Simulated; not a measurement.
# Se: candidate structures, part 2 of 4

2 trial structures of Se are relaxed, then compared.

DFT r2SCAN, scalar-relativistic, plane waves, PAW.

## Step 4: Relaxing cell and atoms (candidate A)


File input.yaml:

```yaml
crystal:
  lattice:
    - [1.4240122838, -4.0280233383, 0.0]
    - [1.4240122838, 4.0280233383, 0.0]
    - [0.0, 0.0, 4.6000818874]
  atoms:
    - { symbol: Se, position: [0.940350138, 0.059649862, 0.75] }
    - { symbol: Se, position: [0.059649862, 0.940350138, 0.25] }
basis:
  ecutwfc: 500
kpoints:
  mp_grid: { grid: [20, 20, 12] }
hamiltonian:
  xc: r2scan
scf:
  occupations: { method: gaussian, width: 0.1 }
output:
  forces: true
  stress: true
  eigenvalues: true
relax:
  adjacent_minimum: "off"
  f_tol: 0.01
  max_steps: 80
  cell: { stress_tol: 0.05 }
```

The program printed:

```text
Warning: RAYON_NUM_THREADS=1 ignored (pool sized by the plan → 1); use --threads N
Engine: dft, x86_64-unknown-linux-gnu
Pseudopotentials: kind: paw
Pseudopotential: Se, paw, valence charge 16, recommended cutoff 500 eV (meta_gga), Se.paw
Functional definition: r2SCAN
  parameter k0 = 0.174
  parameter k1 = 0.065
  parameter a1 = 4.9479
  exchange = r2scan_x(k0 = k0, k1 = k1, a1 = a1)
  correlation = r2scan_c
Crystal: 2 atoms, lattice volume = 52.772 Å³
Basis set: ecut = 500 eV, 1351 PW (Γ), exchange–correlation on 128×128×144 points (64 copies of the dense FFT grid, shifted against one another)
Bands: 20, of which v1, the nominal top of the filled ones, is band 16 counted from 1 (15 counted from 0)
Symmetry: 8 space group operations
Space group: Cmcm (ITA 63), of the structure as read, at distance tolerance 3.8e-5 Å
k-points: 777 of 4800
Non-local potential: Se, projectors of the file, l = 0: 2, l = 1: 2, l = 2: 3, l = 3: 1
PAW form: soft (Blöchl's): semilocal exchange-correlation on the pseudo side does not see the compensation charge
PAW frozen core: Se, regenerated for the run's functional (the file was generated under x = pbe(κ = 0.804, μ = 0.2195149727645171), c = pbe(β = 0.06672455060314922))
PAW one-centre angular grid: Se, 590 points (default); XC on 160 Gauss nodes
Initial density: superposition of atomic densities (neutral atoms: chi_scale 0, normalization atom), corrected by the library's trained network
Initial wavefunctions: pseudopotential atomic-orbital guess
Functional: x = r2scan, c = r2scan; τ floored in thin density (d = 2e-4 eV/Å³)
SCF iter   1: F=—  HF=-10955.799697 eV  |F-HF|=—  |Δ(HF+E_count)|=         —  Δρ=3.29e-3  dr2=3.94e-3  dr2_τ=3.85e-3  ethr=1.77e-3  ⟨swp⟩=5.2  Hψ=72296  notcnv=0
preconditioner: auto → LDOS  [metal: Δε(μ)=0.003 eV  Ē_g=11.628 eV  σ=0.100 eV  W_gap=0.02  n_scr=12 (ndim 8)  ℏωp=17.7 eV  f_vac=0.111  D(μ)=0.82/eV (n_scr^D=4)  β→1.0]
SCF iter   2: F=—  HF=-10955.807652 eV  |F-HF|=—  |Δ(HF+E_count)|=   7.96e-3  Δρ=1.01e-3  dr2=3.92e-4  dr2_τ=1.56e-5  ethr=1.23e-5  ⟨swp⟩=2.0  Hψ=37059  notcnv=0  defer=227
SCF iter   3: F=—  HF=-10955.806631 eV  |F-HF|=—  |Δ(HF+E_count)|=   1.02e-3  Δρ=2.74e-4  dr2=4.89e-5  dr2_τ=2.64e-6  ethr=1.23e-6  ⟨swp⟩=2.0  Hψ=27726  notcnv=0  defer=227
SCF iter   4: F=—  HF=-10955.806609 eV  |F-HF|=—  |Δ(HF+E_count)|=   2.22e-5  Δρ=7.98e-5  dr2=3.11e-6  dr2_τ=9.05e-8  ethr=1.53e-7  ⟨swp⟩=2.0  Hψ=27699  notcnv=0  defer=227
iter 5 did not close the SCF: its close was put off for the readings that it lacked (scf_convergence_deferred on its scf_iter line)
SCF iter   5: F=-10955.806612 eV  HF=-10955.806612 eV  |F-HF|=5.14e-8  |Δ(HF+E_count)|=   3.43e-6  Δρ=8.67e-6  dr2=2.90e-8  dr2_τ=1.91e-9  ethr=9.72e-9  ⟨swp⟩=3.0  Hψ=27983  notcnv=0  defer=227
SCF iter   6: F=-10955.806612 eV  HF=-10955.806612 eV  |F-HF|=7.82e-11  |Δ(HF+E_count)|=   6.17e-8  Δρ=1.65e-6  dr2=1.41e-9  dr2_τ=3.79e-11  ethr=9.07e-11  ⟨swp⟩=2.9  Hψ=54657  notcnv=0
SCF 1 converged in 6 iterations: F = -10955.806612 eV  dr2 = 1.41e-9
relax step   1: F+E_penalty+E_count = -10955.80661248 eV  Δ(F+E_penalty+E_count) = +0.000e0 eV  max|allowed force component| = 3.678e-1 eV/Å  Δτ_max = 0.0000 Å  P = +0.177 GPa  Ω = 52.772 Å³  (6 SCF iters, dr2 threshold 1.00e-7 eV, accepted)
Crystal: 2 atoms, lattice volume = 50.719 Å³
Basis set: ecut = 500 eV, 1291 PW (Γ), exchange–correlation on 128×128×144 points (64 copies of the dense FFT grid, shifted against one another)
Initial density: handed on by an earlier stage of this run
Initial wavefunctions: those handed on with the density
iter 1 solved again at ethr=6.47e-5 eV; its pass at ethr=3.10e-3 eV (dr2=2.07e-2 eV) is discarded
SCF iter   1: F=—  HF=-10955.795666 eV  |F-HF|=—  |Δ(HF+E_count)|=         —  Δρ=5.89e-3  dr2=2.12e-2  dr2_τ=2.83e-2  ethr=6.47e-5  ⟨swp⟩=1.0  Hψ=86898  notcnv=0
preconditioner: auto → LDOS  [metal: Δε(μ)=0.007 eV  Ē_g=11.676 eV  σ=0.100 eV  W_gap=0.04  n_scr=12 (ndim 8)  ℏωp=18.1 eV  f_vac=0.068  D(μ)=0.74/eV (n_scr^D=4)  β→1.0]
SCF iter   2: F=—  HF=-10955.792339 eV  |F-HF|=—  |Δ(HF+E_count)|=   3.33e-3  Δρ=3.25e-3  dr2=8.10e-3  dr2_τ=9.91e-5  ethr=6.47e-5  ⟨swp⟩=2.0  Hψ=28004  notcnv=0
SCF iter   3: F=—  HF=-10955.789605 eV  |F-HF|=—  |Δ(HF+E_count)|=   2.73e-3  Δρ=4.01e-4  dr2=4.89e-5  dr2_τ=2.86e-6  ethr=2.53e-5  ⟨swp⟩=2.5  Hψ=24635  notcnv=0  defer=1
SCF iter   4: F=—  HF=-10955.789688 eV  |F-HF|=—  |Δ(HF+E_count)|=   8.27e-5  Δρ=5.84e-5  dr2=2.31e-6  dr2_τ=4.53e-8  ethr=1.53e-7  ⟨swp⟩=2.7  Hψ=27068  notcnv=0  defer=1
SCF iter   5: F=—  HF=-10955.789687 eV  |F-HF|=—  |Δ(HF+E_count)|=   8.07e-7  Δρ=1.47e-5  dr2=6.97e-8  dr2_τ=1.16e-8  ethr=6.25e-10  ⟨swp⟩=6.2  Hψ=73694  notcnv=0
SCF iter   6: F=-10955.789687 eV  HF=-10955.789687 eV  |F-HF|=4.62e-9  |Δ(HF+E_count)|=   6.68e-8  Δρ=3.91e-6  dr2=5.98e-9  dr2_τ=4.50e-10  ethr=2.18e-10  ⟨swp⟩=5.0  Hψ=68957  notcnv=0
SCF 2 converged in 6 iterations: F = -10955.789687 eV  dr2 = 5.98e-9
relax step   2: F+E_penalty+E_count = -10955.78968701 eV  Δ(F+E_penalty+E_count) = +1.693e-2 eV  max|allowed force component| = 4.470e-1 eV/Å  Δτ_max = 0.0810 Å  P = +1.103 GPa  Ω = 50.719 Å³  energy of the carried Pulay correction = +8.897e-5 eV  (6 SCF iters, dr2 threshold 2.00e-7 eV, rejected (line search))
Crystal: 2 atoms, lattice volume = 52.091 Å³
Basis set: ecut = 500 eV, 1327 PW (Γ), exchange–correlation on 128×128×144 points (64 copies of the dense FFT grid, shifted against one another)
iter 1 solved again at ethr=2.36e-5 eV; its pass at ethr=3.10e-3 eV (dr2=7.55e-3 eV) is discarded
SCF iter   1: F=—  HF=-10955.806989 eV  |F-HF|=—  |Δ(HF+E_count)|=         —  Δρ=3.58e-3  dr2=7.70e-3  dr2_τ=1.12e-2  ethr=2.36e-5  ⟨swp⟩=1.0  Hψ=86573  notcnv=0
preconditioner: auto → LDOS  [metal: Δε(μ)=0.002 eV  Ē_g=11.589 eV  σ=0.100 eV  W_gap=0.01  n_scr=12 (ndim 8)  ℏωp=17.8 eV  f_vac=0.108  D(μ)=0.94/eV (n_scr^D=4)  β→1.0]
SCF iter   2: F=—  HF=-10955.825790 eV  |F-HF|=—  |Δ(HF+E_count)|=   1.88e-2  Δρ=1.94e-3  dr2=2.64e-3  dr2_τ=3.72e-5  ethr=2.36e-5  ⟨swp⟩=2.0  Hψ=28033  notcnv=0  defer=2
SCF iter   3: F=—  HF=-10955.824971 eV  |F-HF|=—  |Δ(HF+E_count)|=   8.19e-4  Δρ=2.72e-4  dr2=3.22e-5  dr2_τ=1.45e-6  ethr=8.26e-6  ⟨swp⟩=2.6  Hψ=23851  notcnv=0  defer=2
SCF iter   4: F=—  HF=-10955.825004 eV  |F-HF|=—  |Δ(HF+E_count)|=   3.23e-5  Δρ=3.76e-5  dr2=7.44e-7  dr2_τ=2.73e-8  ethr=1.01e-7  ⟨swp⟩=2.0  Hψ=20157  notcnv=0  defer=2
SCF iter   5: F=—  HF=-10955.825004 eV  |F-HF|=—  |Δ(HF+E_count)|=   5.16e-7  Δρ=1.04e-5  dr2=3.44e-8  dr2_τ=3.13e-9  ethr=2.33e-9  ⟨swp⟩=2.0  Hψ=27933  notcnv=0  defer=2
SCF iter   6: F=—  HF=-10955.825004 eV  |F-HF|=—  |Δ(HF+E_count)|=   3.03e-8  Δρ=3.55e-6  dr2=4.34e-9  dr2_τ=3.21e-10  ethr=1.08e-10  ⟨swp⟩=2.0  Hψ=27943  notcnv=0  defer=2
SCF iter   7: F=—  HF=-10955.825004 eV  |F-HF|=—  |Δ(HF+E_count)|=   8.39e-9  Δρ=6.24e-7  dr2=1.90e-10  dr2_τ=9.81e-12  ethr=1.35e-11  ⟨swp⟩=2.7  Hψ=27781  notcnv=0  defer=2
SCF iter   8: F=-10955.825004 eV  HF=-10955.825004 eV  |F-HF|=0.00e0  |Δ(HF+E_count)|=  3.51e-10  Δρ=9.58e-8  dr2=2.90e-12  dr2_τ=1.46e-13  ethr=1.00e-12  ⟨swp⟩=5.6  Hψ=66287  notcnv=0
SCF 3 converged in 8 iterations: F = -10955.825004 eV  dr2 = 2.90e-12
relax step   3: F+E_penalty+E_count = -10955.82500414 eV  Δ(F+E_penalty+E_count) = -1.839e-2 eV  max|allowed force component| = 1.482e-2 eV/Å  Δτ_max = 0.0308 Å  P = +0.181 GPa  Ω = 52.091 Å³  energy of the carried Pulay correction = +2.913e-5 eV  (8 SCF iters, accepted)
Crystal: 2 atoms, lattice volume = 51.909 Å³
Basis set: ecut = 500 eV, 1323 PW (Γ), exchange–correlation on 128×128×144 points (64 copies of the dense FFT grid, shifted against one another)
iter 1 solved again at ethr=2.50e-6 eV; its pass at ethr=3.10e-3 eV (dr2=8.00e-4 eV) is discarded
SCF iter   1: F=—  HF=-10955.826395 eV  |F-HF|=—  |Δ(HF+E_count)|=         —  Δρ=1.13e-3  dr2=7.92e-4  dr2_τ=5.39e-4  ethr=2.50e-6  ⟨swp⟩=1.2  Hψ=85009  notcnv=0
preconditioner: auto → LDOS  [metal: Δε(μ)=0.002 eV  Ē_g=11.630 eV  σ=0.100 eV  W_gap=0.01  n_scr=12 (ndim 8)  ℏωp=17.9 eV  f_vac=0.105  D(μ)=0.83/eV (n_scr^D=4)  β→1.0]
SCF iter   2: F=—  HF=-10955.827045 eV  |F-HF|=—  |Δ(HF+E_count)|=   6.50e-4  Δρ=3.88e-4  dr2=8.64e-5  dr2_τ=1.61e-6  ethr=2.48e-6  ⟨swp⟩=2.0  Hψ=20196  notcnv=0
SCF iter   3: F=—  HF=-10955.827032 eV  |F-HF|=—  |Δ(HF+E_count)|=   1.36e-5  Δρ=7.23e-5  dr2=2.48e-6  dr2_τ=7.92e-8  ethr=2.70e-7  ⟨swp⟩=3.0  Hψ=27994  notcnv=0
SCF iter   4: F=—  HF=-10955.827033 eV  |F-HF|=—  |Δ(HF+E_count)|=   1.38e-6  Δρ=1.78e-5  dr2=2.03e-7  dr2_τ=4.14e-9  ethr=6.25e-10  ⟨swp⟩=6.6  Hψ=75450  notcnv=0
SCF iter   5: F=-10955.827033 eV  HF=-10955.827033 eV  |F-HF|=4.13e-9  |Δ(HF+E_count)|=   9.26e-8  Δρ=3.47e-6  dr2=7.01e-9  dr2_τ=2.04e-10  ethr=6.25e-10  ⟨swp⟩=5.0  Hψ=68564  notcnv=0
SCF 4 converged in 5 iterations: F = -10955.827033 eV  dr2 = 7.01e-9
relax step   4: F+E_penalty+E_count = -10955.82703311 eV  Δ(F+E_penalty+E_count) = -2.029e-3 eV  max|allowed force component| = 4.195e-3 eV/Å  Δτ_max = 0.0097 Å  P = +0.079 GPa  Ω = 51.909 Å³  energy of the carried Pulay correction = +3.697e-5 eV  (5 SCF iters, dr2 threshold 2.00e-7 eV, accepted)
Crystal: 2 atoms, lattice volume = 52.144 Å³
iter 1 solved again at ethr=1.21e-7 eV; its pass at ethr=3.10e-3 eV (dr2=3.88e-5 eV) is discarded
SCF iter   1: F=—  HF=-10955.827034 eV  |F-HF|=—  |Δ(HF+E_count)|=         —  Δρ=2.75e-4  dr2=2.48e-5  dr2_τ=9.73e-5  ethr=1.21e-7  ⟨swp⟩=3.4  Hψ=91920  notcnv=0
preconditioner: auto → LDOS  [metal: Δε(μ)=0.001 eV  Ē_g=11.619 eV  σ=0.100 eV  W_gap=0.01  n_scr=12 (ndim 8)  ℏωp=17.8 eV  f_vac=0.115  D(μ)=0.83/eV (n_scr^D=4)  β→1.0]
SCF iter   2: F=—  HF=-10955.827323 eV  |F-HF|=—  |Δ(HF+E_count)|=   2.88e-4  Δρ=9.72e-5  dr2=5.75e-6  dr2_τ=8.48e-8  ethr=7.74e-8  ⟨swp⟩=2.0  Hψ=24837  notcnv=0
SCF iter   3: F=—  HF=-10955.827322 eV  |F-HF|=—  |Δ(HF+E_count)|=   3.01e-7  Δρ=2.28e-5  dr2=2.52e-7  dr2_τ=9.09e-9  ethr=1.80e-8  ⟨swp⟩=3.0  Hψ=28038  notcnv=0
SCF iter   4: F=-10955.827323 eV  HF=-10955.827323 eV  |F-HF|=9.28e-9  |Δ(HF+E_count)|=   1.58e-7  Δρ=4.89e-6  dr2=1.49e-8  dr2_τ=2.43e-10  ethr=3.22e-10  ⟨swp⟩=5.1  Hψ=71147  notcnv=0
SCF 5 converged in 4 iterations: F = -10955.827323 eV  dr2 = 1.49e-8
relax step   5: F+E_penalty+E_count = -10955.82732264 eV  Δ(F+E_penalty+E_count) = -2.895e-4 eV  max|allowed force component| = 6.316e-4 eV/Å  Δτ_max = 0.0035 Å  P = +0.049 GPa  Ω = 52.144 Å³  energy of the carried Pulay correction = +2.682e-5 eV  (4 SCF iters, dr2 threshold 1.03e-7 eV, accepted)
Crystal: 2 atoms, lattice volume = 52.360 Å³
iter 1 solved again at ethr=3.12e-8 eV; its pass at ethr=3.10e-3 eV (dr2=9.98e-6 eV) is discarded
SCF iter   1: F=—  HF=-10955.827209 eV  |F-HF|=—  |Δ(HF+E_count)|=         —  Δρ=1.74e-4  dr2=9.42e-6  dr2_τ=4.48e-5  ethr=3.12e-8  ⟨swp⟩=3.2  Hψ=92541  notcnv=0
preconditioner: auto → LDOS  [metal: Δε(μ)=0.001 eV  Ē_g=11.608 eV  σ=0.100 eV  W_gap=0.00  n_scr=12 (ndim 8)  ℏωp=17.8 eV  f_vac=0.120  D(μ)=0.82/eV (n_scr^D=4)  β→1.0]
SCF iter   2: F=—  HF=-10955.827370 eV  |F-HF|=—  |Δ(HF+E_count)|=   1.61e-4  Δρ=6.10e-5  dr2=2.49e-6  dr2_τ=3.66e-8  ethr=2.94e-8  ⟨swp⟩=2.0  Hψ=24837  notcnv=0
SCF iter   3: F=—  HF=-10955.827370 eV  |F-HF|=—  |Δ(HF+E_count)|=   1.44e-7  Δρ=1.57e-5  dr2=1.50e-7  dr2_τ=4.39e-9  ethr=7.79e-9  ⟨swp⟩=3.0  Hψ=24850  notcnv=0
SCF iter   4: F=-10955.827370 eV  HF=-10955.827370 eV  |F-HF|=2.00e-10  |Δ(HF+E_count)|=   3.25e-8  Δρ=2.49e-6  dr2=3.18e-9  dr2_τ=9.03e-11  ethr=5.03e-11  ⟨swp⟩=3.1  Hψ=64229  notcnv=0
SCF 6 converged in 4 iterations: F = -10955.827370 eV  dr2 = 3.18e-9
relax step   6: F+E_penalty+E_count = -10955.82736964 eV  Δ(F+E_penalty+E_count) = -4.700e-5 eV  max|allowed force component| = 1.864e-3 eV/Å  Δτ_max = 0.0021 Å  P = -0.013 GPa  Ω = 52.360 Å³  energy of the carried Pulay correction = +1.756e-5 eV  (4 SCF iters, dr2 threshold 1.61e-8 eV, accepted)
Initial wavefunctions: pseudopotential atomic-orbital guess (no wavefunctions were taken with the density)
iter 1 solved again at ethr=1.50e-7 eV; its pass at ethr=3.10e-3 eV (dr2=4.81e-5 eV) is discarded
SCF iter   1: F=—  HF=-10955.827367 eV  |F-HF|=—  |Δ(HF+E_count)|=         —  Δρ=5.15e-5  dr2=3.16e-8  dr2_τ=1.23e-8  ethr=1.50e-7  ⟨swp⟩=2.5  Hψ=106592  notcnv=0
preconditioner: auto → LDOS  [metal: Δε(μ)=0.001 eV  Ē_g=11.611 eV  σ=0.100 eV  W_gap=0.01  n_scr=12 (ndim 8)  ℏωp=17.8 eV  f_vac=0.119  D(μ)=0.82/eV (n_scr^D=4)  β→1.0]
SCF iter   2: F=—  HF=-10955.827376 eV  |F-HF|=—  |Δ(HF+E_count)|=   8.97e-6  Δρ=1.42e-6  dr2=1.01e-9  dr2_τ=2.26e-11  ethr=9.88e-11  ⟨swp⟩=2.6  Hψ=28582  notcnv=0
SCF iter   3: F=—  HF=-10955.827376 eV  |F-HF|=—  |Δ(HF+E_count)|=  9.28e-11  Δρ=4.57e-7  dr2=1.53e-10  dr2_τ=3.64e-12  ethr=3.15e-12  ⟨swp⟩=2.0  Hψ=27931  notcnv=0
SCF iter   4: F=-10955.827376 eV  HF=-10955.827376 eV  |F-HF|=1.82e-12  |Δ(HF+E_count)|=  7.64e-11  Δρ=8.75e-8  dr2=4.00e-12  dr2_τ=1.03e-13  ethr=1.00e-12  ⟨swp⟩=3.7  Hψ=72701  notcnv=0
SCF 7 converged in 4 iterations: F = -10955.827376 eV  dr2 = 4.00e-12
relax step   7: F+E_penalty+E_count = -10955.82737581 eV  Δ(F+E_penalty+E_count) = -6.171e-6 eV  max|allowed force component| = 1.852e-3 eV/Å  Δτ_max = 0.0000 Å  P = -0.013 GPa  Ω = 52.360 Å³  stress off target by 2.67e-2 GPa  SCF on the basis re-selected at this cell (its energy is not comparable with the rows above)  (4 SCF iters)
basis re-selected at this cell: Δ(F+E_penalty+E_count) = -6.171e-6 eV, ΔP = -0.000 GPa vs the last step (what re-selecting the basis moved, of the pressure what is left beyond the Pulay correction that the steps carried, after the strain that the cell walked since its last selection, with what the two solves' SCF thresholds leave and, on support functions, any second-order correction that the steps lacked; it is no measure of the basis error at this ecutwfc). This SCF's stress stands 2.67e-2 GPa from its target on what of the cell is left free (relax.cell.stress_tol is 5.00e-2 GPa) and its largest allowed force component is 1.85e-3 eV/Å (relax.f_tol is 1.00e-2 eV/Å): within both
SCF converged after 4 iterations
Free energy (F): -10955.827376 eV
Harris-Foulkes:  -10955.827376 eV  (|F-HF|=1.82e-12)
Internal energy: -10955.823269 eV  (E = F + TS)
E sigma→0 (E₀):  -10955.825322 eV
Entropy (-TS):   -0.004107 eV (-2.053 meV/atom)
Fermi energy:    7.178993 eV
--- Per-component energies (eV) ---
  E_band       = -832.291119
  E_kinetic    = 233.669208
  E_local      = -5081.365808  (includes V_loc(G=0)·N_el)
  E_nonlocal   = -1187.354387
  E_hartree    = 2495.886168
  E_xc         = -194.649223
  E_vxc        = -209.495859  (∫ρ·V_xc dr)
  E_paw        = -3851.985575  (= ΣΔE_a)
  E_vpaw       = 409.803056  (= ΣTr[D̂ρ^β])
  E_aug_tail   = -0.000416  (compensation charges beyond the density's cutoff)
  E_vtau       = 10.680726  (kinetic-family band-sum trace: ∫τ·v_τ [+ j·A + Jᵃ·Aᵃ] dr)
  E_ewald      = -3366.493695
  E_core_change = -3.529541  (= ΣΔE_core)
  E_smearing   = -0.004107  (= −TS)
  E_closure    = 0.000000  (closes the sum)
  Σ components = -10955.827376   (vs F -10955.827376, Δ=0.00e0)
--- Forces (eV/Å), atoms counted from 1 ---
  atom   1  Se     0.00000000    -0.00185241     0.00000000
  atom   2  Se     0.00000000     0.00185241     0.00000000
  max |Σ_I F_I| component: 0.00e0 eV/Å
--- Stress (GPa, compression-positive) ---
       -0.013539       0.000000       0.000000
        0.000000       0.001860       0.000000
        0.000000       0.000000      -0.026743
  P = ⅓ Tr σ = -0.0128 GPa (-0.128 kbar)
--- Band table (eV; the first three rows and the last of 777) ---
  k-point 0: bands = ["-42.1009", "-42.0660", "-42.0545", "-42.0452", "-41.9364", "-41.9133", "-41.8616", "-41.8597", "-41.8421", "-41.8382", "-9.2915", "-5.1200", "0.4222", "4.9000", "4.9884", "9.5296", "9.9879", "12.0603", "13.2162", "14.8365"]
  k-point 1: bands = ["-42.1003", "-42.0656", "-42.0557", "-42.0456", "-41.9358", "-41.9135", "-41.8616", "-41.8597", "-41.8419", "-41.8382", "-9.2481", "-5.2677", "0.5932", "4.9534", "4.9861", "9.5635", "9.8068", "12.0033", "13.4417", "14.4595"]
  k-point 2: bands = ["-42.0986", "-42.0646", "-42.0588", "-42.0467", "-41.9340", "-41.9144", "-41.8615", "-41.8598", "-41.8415", "-41.8381", "-9.1185", "-5.6542", "1.0415", "4.8412", "5.2462", "9.4062", "9.6642", "11.8403", "13.7840", "13.8904"]
  k-point 776: bands = ["-42.0815", "-42.0815", "-42.0557", "-42.0557", "-41.9224", "-41.9224", "-41.8605", "-41.8605", "-41.8386", "-41.8386", "-7.5977", "-7.5977", "1.9399", "1.9399", "8.1374", "8.1374", "10.5223", "10.5223", "15.8875", "15.8875"]
--- Relaxed structure (6 steps of the walk, 5 accepted, 1 SCFs on fresh bases) ---
  F+E_penalty+E_count = -10955.82737581 eV   max|allowed force component| = 1.852e-3 eV/Å   (the final SCF, on the basis selected at the relaxed cell)
  cell:  # Å, volume = 52.3601 Å³
    - [1.3911411147392856, -4.042078207683483, 0.0]
    - [1.3911411147392856, 4.042078207683483, 0.0]
    - [0.0, 0.0, 4.655804635028677]
  atoms:
    - { symbol: Se, position: [0.9384378958407269, 0.061562104159273046, 0.7500000000000001] }
    - { symbol: Se, position: [0.061562104159273046, 0.9384378958407269, 0.25] }
```

Wall time 5 min (1 thread of an x86-64 CPU, shared host); peak memory 1.3 GiB.

Step by step:

```
step  energy from step 1 (eV/cell)  largest force component (eV/Å)  pressure (GPa)  volume (Å³)
   1                        0.0000                          0.3678            0.18        52.77
   2                        0.0169                          0.4470            1.10        50.72
   3                       -0.0184                          0.0148            0.18        52.09
   4                       -0.0204                          0.0042            0.08        51.91
   5                       -0.0207                          0.0006            0.05        52.14
   6                       -0.0208                          0.0019           -0.01        52.36
   7                       -0.0208                          0.0019           -0.01        52.36
```

Step 1 is the start. Step 7 repeats the geometry before it on a plane-wave basis chosen anew for that cell, so its energy need not be comparable with the rows above. The walk judges its steps with a correction for the finite basis (Pulay term) that this column leaves out, so accepted steps can climb here and lower ones be refused.

Lengths and angles in the start's conventional setting:

|  | before | after | change |
| --- | --- | --- | --- |
| a (Å) | 2.848 | 2.782 | -2.3 % |
| b (Å) | 8.056 | 8.084 | +0.3 % |
| c (Å) | 4.600 | 4.656 | +1.2 % |
| volume (Å³/atom) | 26.39 | 26.18 | -0.8 % |
| shortest distance (Å) | 2.493 | 2.532 | +1.6 % |
| space group (0.01 Å) | Cmcm | Cmcm | same |

The run keeps the 8 symmetry operations of the start, so it could not have lowered the symmetry.

## Step 5: Candidate B: bcc type (Im-3m, No. 229)

The structure is cubic, space group Im-3m (No. 229). Conventional cell: a = 3.872 Å, b = 3.872 Å, c = 3.872 Å, α = 90.00°, β = 90.00°, γ = 90.00°. Se (site symmetry m-3m) has 8 Se at 3.35 Å as nearest neighbours.

```cif
data_structure
_symmetry_space_group_name_H-M 'Im-3m'
_symmetry_Int_Tables_number 229
_cell_length_a 3.8717
_cell_length_b 3.8717
_cell_length_c 3.8717
_cell_angle_alpha 90.000
_cell_angle_beta 90.000
_cell_angle_gamma 90.000
_cell_volume 58.04
loop_
_atom_site_label
_atom_site_type_symbol
_atom_site_symmetry_multiplicity
_atom_site_Wyckoff_symbol
_atom_site_fract_x
_atom_site_fract_y
_atom_site_fract_z
_atom_site_occupancy
Se1 Se 2 a 0.00000 0.00000 0.00000 1
```

## Step 6: Quick check of gap, pressure and forces (candidate B)

File input.yaml:

```yaml
crystal:
  lattice:
    - [-1.9358315996, 1.9358315996, 1.9358315996]
    - [1.9358315996, -1.9358315996, 1.9358315996]
    - [1.9358315996, 1.9358315996, -1.9358315996]
  atoms:
    - { symbol: Se, position: [0.0, 0.0, 0.0] }
basis:
  ecutwfc: 500
kpoints:
  mp_grid: { grid: [6, 6, 6] }
hamiltonian:
  xc: r2scan
scf:
  occupations: { method: gaussian, width: 0.1 }
  lower_state_search: "off"
output:
  forces: true
  stress: true
  eigenvalues: true
```

The program printed, shortened:

```text
[...]
SCF converged after 6 iterations
Free energy (F): -5476.907470 eV
[...]
E sigma→0 (E₀):  -5476.899949 eV
Entropy (-TS):   -0.015042 eV (-15.042 meV/atom)
Fermi energy:    5.557260 eV
[...]
--- Forces (eV/Å), atoms counted from 1 ---
  atom   1  Se    -0.00000000    -0.00000000    -0.00000000
[...]
--- Stress (GPa, compression-positive) ---
      -11.208799       0.000000      -0.000000
        0.000000     -11.208799      -0.000000
        0.000000      -0.000000     -11.208799
  P = ⅓ Tr σ = -11.2088 GPa (-112.088 kbar)
--- Band table (eV; the first three rows and the last of 16) ---
  k-point 0: bands = ["-43.3725", "-43.3725", "-43.3725", "-43.3710", "-43.3710", "-8.6771", "7.0848", "7.0848", "7.0848", "14.0691", "17.8348", "17.8348"]
[...]
```

Run time: 0.81 s. Hardware: 1 thread of an x86-64 CPU, shared host; peak memory 0.39 GiB.

The probe gives pressure -11.2 GPa, largest force 0.00 eV/Å, gap on this mesh none (metal). With stress or forces this large, a rough relaxation on a coarse mesh goes ahead of the careful one.

(Part 2 of 4 ends here.)
